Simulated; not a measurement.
Program: an electronic-structure code.

Input file:

```yaml
crystal:
  lattice:
    - [6.644147, 0.0, 0.0]
    - [-3.322073, 6.563494, 0.0]
    - [0.0, 0.0, 18.273555]
  atoms:
    - { symbol: Zn, position: [0.3333333, 0.0, 0.0547239] }
    - { symbol: Zn, position: [0.4380152, 0.542697, 0.1049134] }
    - { symbol: S, position: [0.1618447, 0.6570227, 0.092366] }
    - { symbol: S, position: [0.28231718, 0.21234105, 0.135233] }
    - { symbol: Zn, position: [0.90794664, 0.10484362, 0.16301463] }
    - { symbol: Zn, position: [1.02826489, 0.67363681, 0.20874909] }
    - { symbol: S, position: [0.73030315, 0.76034513, 0.17773273] }
    - { symbol: S, position: [0.80977977, 0.31297879, 0.23019564] }
    - { symbol: Zn, position: [0.40822974, 0.18951237, 0.26561021] }
    - { symbol: Zn, position: [0.47034038, 0.68491638, 0.28193351] }
    - { symbol: S, position: [0.26264969, 0.85543865, 0.29889003] }
    - { symbol: S, position: [0.41356455, 0.41564018, 0.34503851] }
    - { symbol: F, position: [0.85750714, 0.24939742, 0.31441614] }
magnetization:
  spin_polarized: true
basis:
  ecutwfc: 420.0
kpoints:
  mp_grid: { grid: [2, 2, 1] }
hamiltonian:
  xc: pbe
  dispersion: d3bj
scf:
  occupations: { method: gaussian, width: 0.02 }
  lower_state_search: "off"
  max_iter: 91
neb:
  images: 1
  f_tol: 0.05
  max_iterations: 8
  order_check: false
  constraints: [{ sites: [0, 1, 2] }]
  final_atoms:
    - { symbol: F, position: [0.16817668, -0.19572089, 0.36435808] }
    - { symbol: S, position: [0.37007218, 0.37990495, 0.35171873] }
    - { symbol: S, position: [0.2790851, 0.84371368, 0.28195977] }
    - { symbol: Zn, position: [0.47777836, 0.64489845, 0.28281773] }
    - { symbol: Zn, position: [0.4635899, 0.21488113, 0.26747651] }
    - { symbol: S, position: [0.83767859, 0.29696604, 0.25555539] }
    - { symbol: S, position: [0.73127661, 0.75339323, 0.18290495] }
    - { symbol: Zn, position: [0.98307038, 0.60899669, 0.20261284] }
    - { symbol: Zn, position: [0.93574501, 0.10740042, 0.18499213] }
    - { symbol: S, position: [0.29808001, 0.21343216, 0.14324783] }
    - { symbol: S, position: [0.16184465, 0.65702272, 0.09236599] }
    - { symbol: Zn, position: [0.43801511, 0.54269696, 0.10491336] }
    - { symbol: Zn, position: [0.33333333, 0.0, 0.05472389] }
```

Run as:

```bash
$ dft run input.yaml --threads 4 --pin off --max-ram 10240MiB --backend cpu --events-out ev --progress --plain --runs-dir out
```

Question: Does this input run?

Answer: The input was rejected before any iteration.

```
Error: 11 input errors — fix all and re-run
  1. invalid value for `neb.final_atoms`: atom 0 is F but atom 0 of crystal.atoms is Zn — the final endpoint must list the same atoms in the same order
  2. invalid value for `neb.final_atoms`: atom 1 is S but atom 1 of crystal.atoms is Zn — the final endpoint must list the same atoms in the same order
  3. invalid value for `neb.final_atoms`: atom 2 component x is constrained but differs between the endpoints (Δ = 1.588e-1 Å) — what is held must be identical in both
  4. invalid value for `neb.final_atoms`: atom 2 component y is constrained but differs between the endpoints (Δ = 1.225e0 Å) — what is held must be identical in both
  5. invalid value for `neb.final_atoms`: atom 2 component z is constrained but differs between the endpoints (Δ = 3.465e0 Å) — what is held must be identical in both
  6. invalid value for `neb.final_atoms`: atom 3 is Zn but atom 3 of crystal.atoms is S — the final endpoint must list the same atoms in the same order
  7. invalid value for `neb.final_atoms`: atom 5 is S but atom 5 of crystal.atoms is Zn — the final endpoint must list the same atoms in the same order
  8. invalid value for `neb.final_atoms`: atom 7 is Zn but atom 7 of crystal.atoms is S — the final endpoint must list the same atoms in the same order
  9. invalid value for `neb.final_atoms`: atom 9 is S but atom 9 of crystal.atoms is Zn — the final endpoint must list the same atoms in the same order
 10. invalid value for `neb.final_atoms`: atom 11 is Zn but atom 11 of crystal.atoms is S — the final endpoint must list the same atoms in the same order
 11. invalid value for `neb.final_atoms`: atom 12 is Zn but atom 12 of crystal.atoms is F — the final endpoint must list the same atoms in the same order
```

Cost: the PBE-D3(BJ) path search behind this (13 atoms in its input) lasted 0.02 s of wall time on 4 threads of Intel Xeon 6975P-C (Granite Rapids). The host was shared, and the program was a development build.
